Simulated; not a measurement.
**RbBr: a listed cell, distorted in several ways**

Aim: see how energy, forces, stress and gap of RbBr answer to further strains and shifts, swapped elements, distortions that keep the symmetry, other functionals. Nothing is relaxed unless a step says so.

Program: an electronic-structure code. Level of theory: DFT PBE, scalar-relativistic, plane waves, PAW. These are calculated values, not measurements.

1 further run of the same task is left out (set aside as unsound or not needed).

## Step 1: Starting point

Symmetry: Fm-3m, No. 225, cubic system. The conventional cell has a = 6.855 Å, b = 6.855 Å, c = 6.855 Å, α = 90.00°, β = 90.00°, γ = 90.00°. Around Rb (site symmetry m-3m) lie 6 Br at 3.43 Å. Br (site symmetry m-3m) has 6 Rb at 3.43 Å as nearest neighbours.

Coordinates:

```cif
data_structure
_symmetry_space_group_name_H-M 'Fm-3m'
_symmetry_Int_Tables_number 225
_cell_length_a 6.8550
_cell_length_b 6.8550
_cell_length_c 6.8550
_cell_angle_alpha 90.000
_cell_angle_beta 90.000
_cell_angle_gamma 90.000
_cell_volume 322.12
loop_
_atom_site_label
_atom_site_type_symbol
_atom_site_symmetry_multiplicity
_atom_site_Wyckoff_symbol
_atom_site_fract_x
_atom_site_fract_y
_atom_site_fract_z
_atom_site_occupancy
Rb1 Rb 4 a 0.00000 0.00000 0.00000 1
Br1 Br 4 b 0.50000 0.00000 0.00000 1
```

The structure comes from the Crystallography Open Database.

## Step 2: A distortion that keeps the symmetry

What differs from the listed cell: strain xx, yy, zz, yz, xz, xy = +2.8, +2.8, +2.8, +0.0, +0.0, +0.0 %.

Input file input.yaml:

```yaml
crystal:
  lattice:
    - [0.0, 3.52436115, 3.52436115]
    - [3.52436115, 0.0, 3.52436115]
    - [3.52436115, 3.52436115, 0.0]
  atoms:
    - { symbol: Rb, position: [0.0, 0.0, 0.0] }
    - { symbol: Br, position: [0.5, 0.5, 0.5] }
basis:
  ecutwfc: 420
kpoints:
  mp_grid: { grid: [6, 6, 6] }
hamiltonian:
  xc: pbe
scf:
  occupations: { method: gaussian, width: 0.02 }
output:
  forces: true
  stress: true
  eigenvalues: true
```

On the command line:

```
> dft run input.yaml --threads 1 --pin off --max-ram 1331MiB --backend cpu --events-out ev --progress --plain --runs-dir out
```

Log (excerpt; [...] marks lines left out):

```text
Warning: RAYON_NUM_THREADS=1 ignored (pool sized by the plan → 1); use --threads N
[...]
Pseudopotentials: kind: paw
Pseudopotential: Rb, paw, valence charge 9, recommended cutoff 420 eV (normal), Rb.paw
Pseudopotential: Br, paw, valence charge 7, recommended cutoff 420 eV (normal), Br.paw
Functional definition: PBE
[...]
Crystal: 2 atoms, lattice volume = 87.553 Å³
Basis set: ecut = 420 eV, 1687 PW (Γ), exchange–correlation on 72×72×72 points (8 copies of the dense FFT grid, shifted against one another)
Bands: 12, of which v1, the nominal top of the filled ones, is band 8 counted from 1 (7 counted from 0)
Symmetry: 48 space group operations
Space group: Fm-3m (ITA 225), of the structure as read, at distance tolerance 4.4e-5 Å
k-points: 16 of 216
[...]
SCF iter   1: F=—  HF=-6054.069686 eV  |F-HF|=—  |Δ(HF+E_count)|=         —  Δρ=2.02e-4  dr2=7.76e-5  ethr=1.77e-3  ⟨swp⟩=8.0  Hψ=1368  notcnv=0
[...]
SCF iter   6: F=-6054.070012 eV  HF=-6054.070012 eV  |F-HF|=3.78e-9  |Δ(HF+E_count)|=   5.38e-9  Δρ=1.97e-6  dr2=5.01e-9  ethr=2.77e-10  ⟨swp⟩=3.0  Hψ=761  notcnv=0
[...]
SCF converged after 6 iterations
Free energy (F): -6054.070012 eV
[...]
E sigma→0 (E₀):  -6054.070012 eV
Fermi energy:    2.762399 eV
[...]
--- Forces (eV/Å), atoms counted from 1 ---
  atom   1  Rb    -0.00000000    -0.00000000     0.00000000
  atom   2  Br     0.00000000    -0.00000000     0.00000000
[...]
--- Stress (GPa, compression-positive) ---
       -0.150889      -0.000000       0.000000
       -0.000000      -0.150889       0.000000
        0.000000      -0.000000      -0.150889
  P = ⅓ Tr σ = -0.1509 GPa (-1.509 kbar)
--- Band table (eV; the first three rows and the last of 16) ---
  k-point 0: bands = ["-23.9189", "-11.4202", "-7.9856", "-7.9856", "-7.9856", "0.6826", "0.6826", "0.6826", "4.8421", "7.9297", "7.9297", "7.9297"]
[...]
```

Wall time 3 s (1 thread of an x86-64 CPU, shared host); peak memory 0.33 GiB.

## Step 3: A change within the space group

The change: strain xx, yy, zz, yz, xz, xy = -2.5, -2.5, -2.5, +0.0, +0.0, +0.0 %.

Edit input.yaml of step 2 so:

```diff
@@ -2,5 +2,5 @@
   lattice:
-    - [0.0, 3.52436115, 3.52436115]
-    - [3.52436115, 0.0, 3.52436115]
-    - [3.52436115, 3.52436115, 0.0]
+    - [0.0, 3.341915325, 3.341915325]
+    - [3.341915325, 0.0, 3.341915325]
+    - [3.341915325, 3.341915325, 0.0]
   atoms:
@@ -20 +20,2 @@
   eigenvalues: true
+  populations: true
```

On the command line:

```
> dft run input.yaml --threads 1 --pin off --max-ram 1331MiB --backend cpu --events-out ev --progress --plain --runs-dir out
```

Log (excerpt; [...] marks lines left out):

```text
Warning: RAYON_NUM_THREADS=1 ignored (pool sized by the plan → 1); use --threads N
[...]
Pseudopotentials: kind: paw
Pseudopotential: Rb, paw, valence charge 9, recommended cutoff 420 eV (normal), Rb.paw
Pseudopotential: Br, paw, valence charge 7, recommended cutoff 420 eV (normal), Br.paw
Functional definition: PBE
[...]
Crystal: 2 atoms, lattice volume = 74.648 Å³
Basis set: ecut = 420 eV, 1459 PW (Γ), exchange–correlation on 64×64×64 points (8 copies of the dense FFT grid, shifted against one another)
Bands: 12, of which v1, the nominal top of the filled ones, is band 8 counted from 1 (7 counted from 0)
Symmetry: 48 space group operations
Space group: Fm-3m (ITA 225), of the structure as read, at distance tolerance 4.2e-5 Å
k-points: 16 of 216
[...]
SCF iter   1: F=—  HF=-6053.991163 eV  |F-HF|=—  |Δ(HF+E_count)|=         —  Δρ=1.94e-4  dr2=2.69e-5  ethr=1.77e-3  ⟨swp⟩=8.2  Hψ=1406  notcnv=0
[...]
SCF iter   6: F=-6053.991428 eV  HF=-6053.991428 eV  |F-HF|=3.47e-10  |Δ(HF+E_count)|=   1.31e-8  Δρ=1.86e-6  dr2=1.96e-9  ethr=4.47e-11  ⟨swp⟩=2.0  Hψ=621  notcnv=0
[...]
SCF converged after 6 iterations
Free energy (F): -6053.991428 eV
[...]
E sigma→0 (E₀):  -6053.991428 eV
Fermi energy:    4.039803 eV
[...]
--- Forces (eV/Å), atoms counted from 1 ---
  atom   1  Rb    -0.00000000     0.00000000     0.00000000
  atom   2  Br     0.00000000    -0.00000000     0.00000000
[...]
--- Stress (GPa, compression-positive) ---
        2.493509       0.000000      -0.000000
        0.000000       2.493509       0.000000
       -0.000000       0.000000       2.493509
  P = ⅓ Tr σ = 2.4935 GPa (24.935 kbar)
--- Band table (eV; the first three rows and the last of 16) ---
  k-point 0: bands = ["-22.5094", "-10.5039", "-6.5904", "-6.5904", "-6.5904", "1.7568", "1.7568", "1.7568", "6.3227", "9.0487", "9.0487", "9.0487"]
[...]
--- Löwdin populations: 2 sites ---
  site symbol       q [e]
     0     Rb      8.2783
     1     Br      7.6649
  spilling = 0.003547 (of n_electrons = 16.000000)
```

Run time: 3 s. Hardware: 1 thread of an x86-64 CPU, shared host; peak memory 0.32 GiB.

By site:

| atom | Löwdin electrons |
| --- | --- |
| Rb1 | 8.28 |
| Br2 | 7.66 |

## Step 4: A change within the space group

The change: strain xx, yy, zz, yz, xz, xy = +1.4, +1.4, +1.4, +0.0, +0.0, +0.0 %.

Edit input.yaml of step 3 so:

```diff
@@ -2,5 +2,5 @@
   lattice:
-    - [0.0, 3.341915325, 3.341915325]
-    - [3.341915325, 0.0, 3.341915325]
-    - [3.341915325, 3.341915325, 0.0]
+    - [0.0, 3.47527935, 3.47527935]
+    - [3.47527935, 0.0, 3.47527935]
+    - [3.47527935, 3.47527935, 0.0]
   atoms:
@@ -21 +21,5 @@
   populations: true
+  write_density: true
+  write_potential: true
+  elf: true
+  volumetric_format: npy
```

On the command line:

```
> dft run input.yaml --threads 1 --pin off --max-ram 1331MiB --backend cpu --events-out ev --progress --plain --runs-dir out
```

Log (excerpt; [...] marks lines left out):

```text
Warning: RAYON_NUM_THREADS=1 ignored (pool sized by the plan → 1); use --threads N
[...]
Pseudopotentials: kind: paw
Pseudopotential: Rb, paw, valence charge 9, recommended cutoff 420 eV (normal), Rb.paw
Pseudopotential: Br, paw, valence charge 7, recommended cutoff 420 eV (normal), Br.paw
Functional definition: PBE
[...]
Crystal: 2 atoms, lattice volume = 83.946 Å³
Basis set: ecut = 420 eV, 1639 PW (Γ), exchange–correlation on 72×72×72 points (8 copies of the dense FFT grid, shifted against one another)
Bands: 12, of which v1, the nominal top of the filled ones, is band 8 counted from 1 (7 counted from 0)
Symmetry: 48 space group operations
Space group: Fm-3m (ITA 225), of the structure as read, at distance tolerance 4.4e-5 Å
k-points: 16 of 216
[...]
SCF iter   1: F=—  HF=-6054.067641 eV  |F-HF|=—  |Δ(HF+E_count)|=         —  Δρ=1.81e-4  dr2=4.50e-5  ethr=1.77e-3  ⟨swp⟩=8.2  Hψ=1394  notcnv=0
[...]
SCF iter   6: F=-6054.067815 eV  HF=-6054.067815 eV  |F-HF|=4.18e-11  |Δ(HF+E_count)|=   4.36e-7  Δρ=6.29e-6  dr2=3.25e-8  ethr=3.73e-10  ⟨swp⟩=6.9  Hψ=1238  notcnv=0
[...]
SCF converged after 6 iterations
Free energy (F): -6054.067815 eV
[...]
E sigma→0 (E₀):  -6054.067815 eV
Fermi energy:    3.073777 eV
[...]
--- Forces (eV/Å), atoms counted from 1 ---
  atom   1  Rb    -0.00000000    -0.00000000    -0.00000000
  atom   2  Br     0.00000000    -0.00000000    -0.00000000
[...]
--- Stress (GPa, compression-positive) ---
        0.367908       0.000000       0.000000
        0.000000       0.367908      -0.000000
       -0.000000       0.000000       0.367908
  P = ⅓ Tr σ = 0.3679 GPa (3.679 kbar)
--- Band table (eV; the first three rows and the last of 16) ---
  k-point 0: bands = ["-23.5622", "-11.1959", "-7.6324", "-7.6324", "-7.6324", "0.9436", "0.9436", "0.9436", "5.2038", "8.2121", "8.2121", "8.2121"]
[...]
--- Löwdin populations: 2 sites ---
  site symbol       q [e]
     0     Rb      8.2703
     1     Br      7.6773
  spilling = 0.003275 (of n_electrons = 16.000000)
```

Run time: 3.7 s. Hardware: 1 thread of an x86-64 CPU, shared host; peak memory 0.34 GiB.

Per atom:

| atom | Löwdin electrons |
| --- | --- |
| Rb1 | 8.27 |
| Br2 | 7.68 |

Axes a, b and c in the maps are those of this run's conventional cell (a, b, c = 6.951, 6.951, 6.951 Å).

Density in a lattice plane of the grid's cell (edges 6.95 and 6.95 Å, at 0.000 of the third edge), which holds Rb and Br.

Ten even steps from '0' (0.01 e/Å³) to '9' (2.06 e/Å³):
```
998310001354345310001389
764100000234543200000146
221000000012221000000012
000000000000000000000000
000000000000000000000000
000000000000000000000000
221000000012221000000012
543200000146764100000234
345310001389998310001354
025410001598489510001452
345310001389998310001354
543200000146764100000234
221000000012221000000012
000000000000000000000000
000000000000000000000000
000000000000000000000000
221000000012221000000012
764100000234543200000146
998310001354345310001389
489510001452025410001598
```
Columns run along the first of these edges and rows up along the second, over one cell in 24 and 20 even steps from the bottom left corner. Atoms in the plane (fractional): Rb at (0.00, 0.00), Rb at (0.50, 0.50), Br at (0.00, 0.50), Br at (0.50, 0.00).

ELF in the same plane.

Values, 12 rows by 12 columns:
```
0.81 0.88 0.45 0.06 0.78 0.88 0.62 0.88 0.78 0.06 0.45 0.88
0.65 0.45 0.05 0.03 0.55 0.78 0.83 0.78 0.55 0.03 0.04 0.45
0.07 0.06 0.03 0.00 0.03 0.06 0.07 0.06 0.03 0.01 0.03 0.06
0.83 0.78 0.55 0.03 0.05 0.45 0.65 0.45 0.04 0.03 0.55 0.78
0.62 0.88 0.78 0.06 0.45 0.88 0.81 0.88 0.45 0.06 0.78 0.88
0.04 0.62 0.83 0.07 0.65 0.81 0.01 0.81 0.65 0.07 0.83 0.62
0.62 0.88 0.78 0.06 0.45 0.88 0.81 0.88 0.45 0.06 0.78 0.88
0.83 0.78 0.55 0.03 0.04 0.45 0.65 0.45 0.05 0.03 0.55 0.78
0.07 0.06 0.03 0.01 0.03 0.06 0.07 0.06 0.03 0.00 0.03 0.06
0.65 0.45 0.04 0.03 0.55 0.78 0.83 0.78 0.55 0.03 0.05 0.45
0.81 0.88 0.45 0.06 0.78 0.88 0.62 0.88 0.78 0.06 0.45 0.88
0.01 0.81 0.65 0.07 0.83 0.62 0.04 0.62 0.83 0.07 0.65 0.81
```
Columns run along the first of these edges and rows up along the second, over one cell in 12 and 12 even steps from the bottom left corner. Atoms in the plane (fractional): Rb at (0.00, 0.00), Rb at (0.50, 0.50), Br at (0.00, 0.50), Br at (0.50, 0.00).

Both are smooth fields of the valence electrons: close to the nuclei they are not physical.

Outside the cores ELF peaks at 0.89 in the shell around Br, 0.9 Å from Br.

## Step 5: A change within a subgroup

What differs from the listed cell: strain xx, yy, zz, yz, xz, xy = -2.2, +0.8, +0.8, +6.0, +3.6, +3.6 %; atoms moved by 0.15 Å root mean square, at most 0.15 Å.

Input file input.yaml:

```yaml
crystal:
  lattice:
    - [0.2460945, 3.659713125, 3.659713125]
    - [3.476616075, 0.32869725, 3.577110375]
    - [3.476616075, 3.577110375, 0.32869725]
  atoms:
    - { symbol: Rb, position: [0.0288091012, -0.0212122274, -0.0212122274] }
    - { symbol: Br, position: [0.4711908988, 0.5212122274, 0.5212122274] }
basis:
  ecutwfc: 420
kpoints:
  mp_grid: { grid: [6, 6, 6] }
hamiltonian:
  xc: pbe
scf:
  occupations: { method: gaussian, width: 0.02 }
output:
  forces: true
  stress: true
  eigenvalues: true
  write_density: true
  write_potential: true
  elf: true
  volumetric_format: npy
```

On the command line:

```
> dft run input.yaml --threads 1 --pin off --max-ram 1331MiB --backend cpu --events-out ev --progress --plain --runs-dir out
```

Log:

```text
Warning: RAYON_NUM_THREADS=1 ignored (pool sized by the plan → 1); use --threads N
Engine: dft, x86_64-unknown-linux-gnu
Pseudopotentials: kind: paw
Pseudopotential: Rb, paw, valence charge 9, recommended cutoff 420 eV (normal), Rb.paw
Pseudopotential: Br, paw, valence charge 7, recommended cutoff 420 eV (normal), Br.paw
Functional definition: PBE
  parameter kappa = 0.804
  parameter beta = 0.06672455060314922
  exchange = pbe_x(kappa = kappa, mu = beta*pi^2/3)
  correlation = pbe_c(beta = beta)
Crystal: 2 atoms, lattice volume = 79.539 Å³
Basis set: ecut = 420 eV, 1573 PW (Γ), exchange–correlation on 72×72×72 points (8 copies of the dense FFT grid, shifted against one another)
Bands: 12, of which v1, the nominal top of the filled ones, is band 8 counted from 1 (7 counted from 0)
Symmetry: 2 space group operations
Space group: Cm (ITA 8), of the structure as read, at distance tolerance 4.3e-5 Å
k-points: 68 of 216 (time reversal used)
Non-local potential: Rb, projectors of the file, l = 0: 3, l = 1: 2, l = 2: 2
Non-local potential: Br, projectors of the file, l = 0: 2, l = 1: 2, l = 2: 2
PAW form: soft (Blöchl's): semilocal exchange-correlation on the pseudo side does not see the compensation charge
PAW one-centre angular grid: Rb, 110 points (default); XC on 64 Gauss nodes
PAW one-centre angular grid: Br, 110 points (default); XC on 64 Gauss nodes
Initial density: superposition of atomic densities (neutral atoms: chi_scale 0, normalization atom), corrected by the library's trained network
Initial wavefunctions: pseudopotential atomic-orbital guess
Functional: x = pbe(κ = 0.804, μ = 0.2195149727645171), c = pbe(β = 0.06672455060314922)
SCF iter   1: F=—  HF=-6053.942379 eV  |F-HF|=—  |Δ(HF+E_count)|=         —  Δρ=2.43e-4  dr2=5.15e-5  ethr=1.77e-3  ⟨swp⟩=8.5  Hψ=6071  notcnv=0
preconditioner: auto → none  [insulator: Δε(μ)=4.223 eV  Ē_g=13.296 eV  σ=0.020 eV  W_gap=1.00  n_scr=14 (ndim 8)  ℏωp=15.6 eV  f_vac=0.074  D(μ)=0.00/eV (n_scr^D=0)  ε∞_Penn≈2.4]
SCF iter   2: F=—  HF=-6053.942673 eV  |F-HF|=—  |Δ(HF+E_count)|=   2.94e-4  Δρ=9.85e-5  dr2=6.73e-6  ethr=3.22e-7  ⟨swp⟩=3.3  Hψ=2585  notcnv=0
SCF iter   3: F=—  HF=-6053.942692 eV  |F-HF|=—  |Δ(HF+E_count)|=   1.90e-5  Δρ=2.62e-5  dr2=3.66e-7  ethr=4.20e-8  ⟨swp⟩=2.3  Hψ=1269  notcnv=0
iter 4 did not close the SCF: its close was put off for the readings that it lacked (scf_convergence_deferred on its scf_iter line)
SCF iter   4: F=-6053.942694 eV  HF=-6053.942694 eV  |F-HF|=1.04e-7  |Δ(HF+E_count)|=   2.01e-6  Δρ=6.69e-6  dr2=4.03e-8  ethr=2.29e-9  ⟨swp⟩=2.0  Hψ=1292  notcnv=0
iter 5 did not close the SCF: its close was put off for the readings that it lacked (scf_convergence_deferred on its scf_iter line)
SCF iter   5: F=-6053.942694 eV  HF=-6053.942694 eV  |F-HF|=5.92e-9  |Δ(HF+E_count)|=   1.17e-7  Δρ=2.57e-6  dr2=3.54e-9  ethr=2.52e-10  ⟨swp⟩=2.0  Hψ=1292  notcnv=0
SCF iter   6: F=-6053.942694 eV  HF=-6053.942694 eV  |F-HF|=6.18e-11  |Δ(HF+E_count)|=   7.57e-9  Δρ=3.04e-7  dr2=6.87e-11  ethr=2.21e-11  ⟨swp⟩=6.1  Hψ=5010  notcnv=0
SCF 1 converged in 6 iterations: F = -6053.942694 eV  dr2 = 6.87e-11
SCF converged after 6 iterations
Free energy (F): -6053.942694 eV
Harris-Foulkes:  -6053.942694 eV  (|F-HF|=6.18e-11)
Internal energy: -6053.942694 eV  (E = F + TS)
E sigma→0 (E₀):  -6053.942694 eV
Fermi energy:    3.527378 eV
--- Per-component energies (eV) ---
  E_band       = -105.739944
  E_kinetic    = 327.818682
  E_local      = -798.103052  (includes V_loc(G=0)·N_el)
  E_nonlocal   = 243.523869
  E_hartree    = 205.904367
  E_xc         = -396.501272
  E_vxc        = -242.270695  (∫ρ·V_xc dr)
  E_paw        = -4864.586360  (= ΣΔE_a)
  E_vpaw       = -48.517440  (= ΣTr[D̂ρ^β])
  E_aug_tail   = -0.000001  (compensation charges beyond the density's cutoff)
  E_ewald      = -771.998928
  E_smearing   = -0.000000  (= −TS)
  E_closure    = 0.000000  (closes the sum)
  Σ components = -6053.942694   (vs F -6053.942694, Δ=0.00e0)
--- Forces (eV/Å), atoms counted from 1 ---
  atom   1  Rb     0.56309682    -0.01727261    -0.01727261
  atom   2  Br    -0.56309547     0.01726940     0.01726940
  max |Σ_I F_I| component: 3.21e-6 eV/Å
--- Stress (GPa, compression-positive) ---
        3.462362      -0.222999      -0.222999
       -0.222999       0.684616      -0.519177
       -0.222999      -0.519177       0.684616
  P = ⅓ Tr σ = 1.6105 GPa (16.105 kbar)
--- Band table (eV; the first three rows and the last of 68) ---
  k-point 0: bands = ["-23.1200", "-10.8789", "-7.2104", "-7.1850", "-7.1839", "1.1698", "1.4002", "1.4156", "5.6391", "8.1020", "8.9538", "9.0406"]
  k-point 1: bands = ["-23.1166", "-10.8857", "-7.2194", "-7.1925", "-7.1736", "1.0430", "1.1024", "1.3123", "6.3090", "8.4600", "8.6705", "9.2831"]
  k-point 2: bands = ["-23.1099", "-10.8990", "-7.2489", "-7.2053", "-7.1438", "0.5495", "0.8903", "1.1315", "7.5794", "8.6250", "9.4798", "10.1563"]
  k-point 67: bands = ["-23.1135", "-10.9659", "-7.1986", "-7.1947", "-7.0498", "0.2948", "1.1623", "1.2116", "8.0493", "8.5358", "10.3044", "10.5789"]
```

Run time: 17 s. Hardware: 1 thread of an x86-64 CPU, shared host; peak memory 0.4 GiB.

The maps below are laid out on this run's own conventional cell (a, b, c = 8.065, 4.594, 5.181 Å).

Density in a lattice plane of the grid's cell (edges 8.07 and 5.18 Å, at 0.000 of the third edge), which holds Rb and Br.

Values in e/Å³, 8 rows by 12 columns:
```
1.68 0.21 0.01 0.01 0.01 0.01 0.03 0.08 0.10 0.09 0.68 2.07
0.15 0.02 0.01 0.01 0.01 0.04 0.22 0.56 0.42 0.15 0.35 0.55
0.02 0.01 0.01 0.01 0.03 0.27 1.12 1.06 0.67 0.10 0.05 0.04
0.02 0.01 0.01 0.02 0.13 0.97 0.16 1.07 0.32 0.03 0.01 0.01
0.02 0.03 0.03 0.04 0.27 1.06 1.13 0.49 0.07 0.01 0.01 0.01
0.19 0.34 0.12 0.05 0.19 0.40 0.26 0.07 0.01 0.00 0.01 0.03
1.83 1.47 0.20 0.04 0.06 0.06 0.03 0.01 0.01 0.01 0.03 0.46
1.13 1.26 0.08 0.01 0.01 0.01 0.01 0.01 0.02 0.02 0.25 2.01
```
Columns run along the first of these edges and rows up along the second, over one cell in 12 and 8 even steps from the bottom left corner. Atoms in the plane (fractional): Rb at (0.98, 0.99), Br at (0.52, 0.51).

ELF in the same plane.

Values, 8 rows by 12 columns:
```
0.85 0.58 0.01 0.00 0.00 0.01 0.16 0.56 0.58 0.06 0.77 0.73
0.44 0.02 0.01 0.00 0.02 0.34 0.77 0.86 0.81 0.12 0.58 0.81
0.01 0.01 0.01 0.01 0.28 0.79 0.77 0.45 0.86 0.17 0.07 0.06
0.02 0.01 0.01 0.04 0.68 0.86 0.01 0.49 0.81 0.14 0.01 0.01
0.01 0.04 0.03 0.07 0.79 0.84 0.68 0.85 0.53 0.02 0.01 0.01
0.50 0.74 0.34 0.06 0.74 0.83 0.79 0.49 0.06 0.00 0.00 0.05
0.83 0.87 0.51 0.03 0.49 0.50 0.19 0.02 0.00 0.00 0.07 0.78
0.02 0.87 0.25 0.01 0.06 0.02 0.01 0.02 0.12 0.02 0.58 0.75
```
Columns run along the first of these edges and rows up along the second, over one cell in 12 and 8 even steps from the bottom left corner. Atoms in the plane (fractional): Rb at (0.98, 0.99), Br at (0.52, 0.51).

Both are smooth fields of the valence electrons: close to the nuclei they are not physical.

The highest ELF values outside the cores: 0.89 in the shell around Br, 0.9 Å from Br.

## Step 6: One element swapped, cell strained: Rb → K, first probe

Against the listed cell: K takes all sites of Rb, and lengths are scaled by 0.970 as a first guess of the size; strain xx, yy, zz, yz, xz, xy = -0.6, -0.6, -0.6, +0.0, +0.0, +0.0 %.

Input file input.yaml:

```yaml
crystal:
  lattice:
    - [0.0, 3.3057575992, 3.3057575992]
    - [3.3057575992, 0.0, 3.3057575992]
    - [3.3057575992, 3.3057575992, 0.0]
  atoms:
    - { symbol: K, position: [0.0, 0.0, 0.0] }
    - { symbol: Br, position: [0.5, 0.5, 0.5] }
basis:
  ecutwfc: 420
kpoints:
  mp_grid: { grid: [6, 6, 6] }
hamiltonian:
  xc: pbe
scf:
  occupations: { method: gaussian, width: 0.1 }
output:
  forces: true
  stress: true
  eigenvalues: true
```

On the command line:

```
> dft run input.yaml --threads 1 --pin off --max-ram 1331MiB --backend cpu --events-out ev --progress --plain --runs-dir out
```

Log (excerpt; [...] marks lines left out):

```text
Warning: RAYON_NUM_THREADS=1 ignored (pool sized by the plan → 1); use --threads N
[...]
Pseudopotentials: kind: paw
Pseudopotential: K, paw, valence charge 9, recommended cutoff 420 eV (normal), K.paw
Pseudopotential: Br, paw, valence charge 7, recommended cutoff 420 eV (normal), Br.paw
Functional definition: PBE
[...]
Crystal: 2 atoms, lattice volume = 72.251 Å³
Basis set: ecut = 420 eV, 1411 PW (Γ), exchange–correlation on 64×64×64 points (8 copies of the dense FFT grid, shifted against one another)
Bands: 12, of which v1, the nominal top of the filled ones, is band 8 counted from 1 (7 counted from 0)
Symmetry: 48 space group operations
Space group: Fm-3m (ITA 225), of the structure as read, at distance tolerance 4.2e-5 Å
k-points: 16 of 216
[...]
SCF iter   1: F=—  HF=-4324.498308 eV  |F-HF|=—  |Δ(HF+E_count)|=         —  Δρ=1.58e-4  dr2=1.05e-5  ethr=1.77e-3  ⟨swp⟩=6.2  Hψ=1238  notcnv=0
[...]
SCF iter   6: F=-4324.498118 eV  HF=-4324.498118 eV  |F-HF|=1.06e-8  |Δ(HF+E_count)|=   2.21e-8  Δρ=3.86e-6  dr2=1.73e-8  ethr=6.25e-10  ⟨swp⟩=5.8  Hψ=961  notcnv=0
[...]
SCF converged after 6 iterations
Free energy (F): -4324.498118 eV
[...]
E sigma→0 (E₀):  -4324.498118 eV
Fermi energy:    3.245687 eV
[...]
--- Forces (eV/Å), atoms counted from 1 ---
  atom   1  K     -0.00000000     0.00000000     0.00000000
  atom   2  Br     0.00000000    -0.00000000     0.00000000
[...]
--- Stress (GPa, compression-positive) ---
        0.631016      -0.000000       0.000000
       -0.000000       0.631016       0.000000
       -0.000000       0.000000       0.631016
  P = ⅓ Tr σ = 0.6310 GPa (6.310 kbar)
--- Band table (eV; the first three rows and the last of 16) ---
  k-point 0: bands = ["-26.7528", "-11.2518", "-10.2302", "-10.2302", "-10.2302", "1.0337", "1.0337", "1.0337", "5.4552", "8.6369", "8.6369", "8.6369"]
[...]
```

Wall time 2.9 s (1 thread of an x86-64 CPU, shared host); peak memory 0.31 GiB.

[end of part 1 of 2]
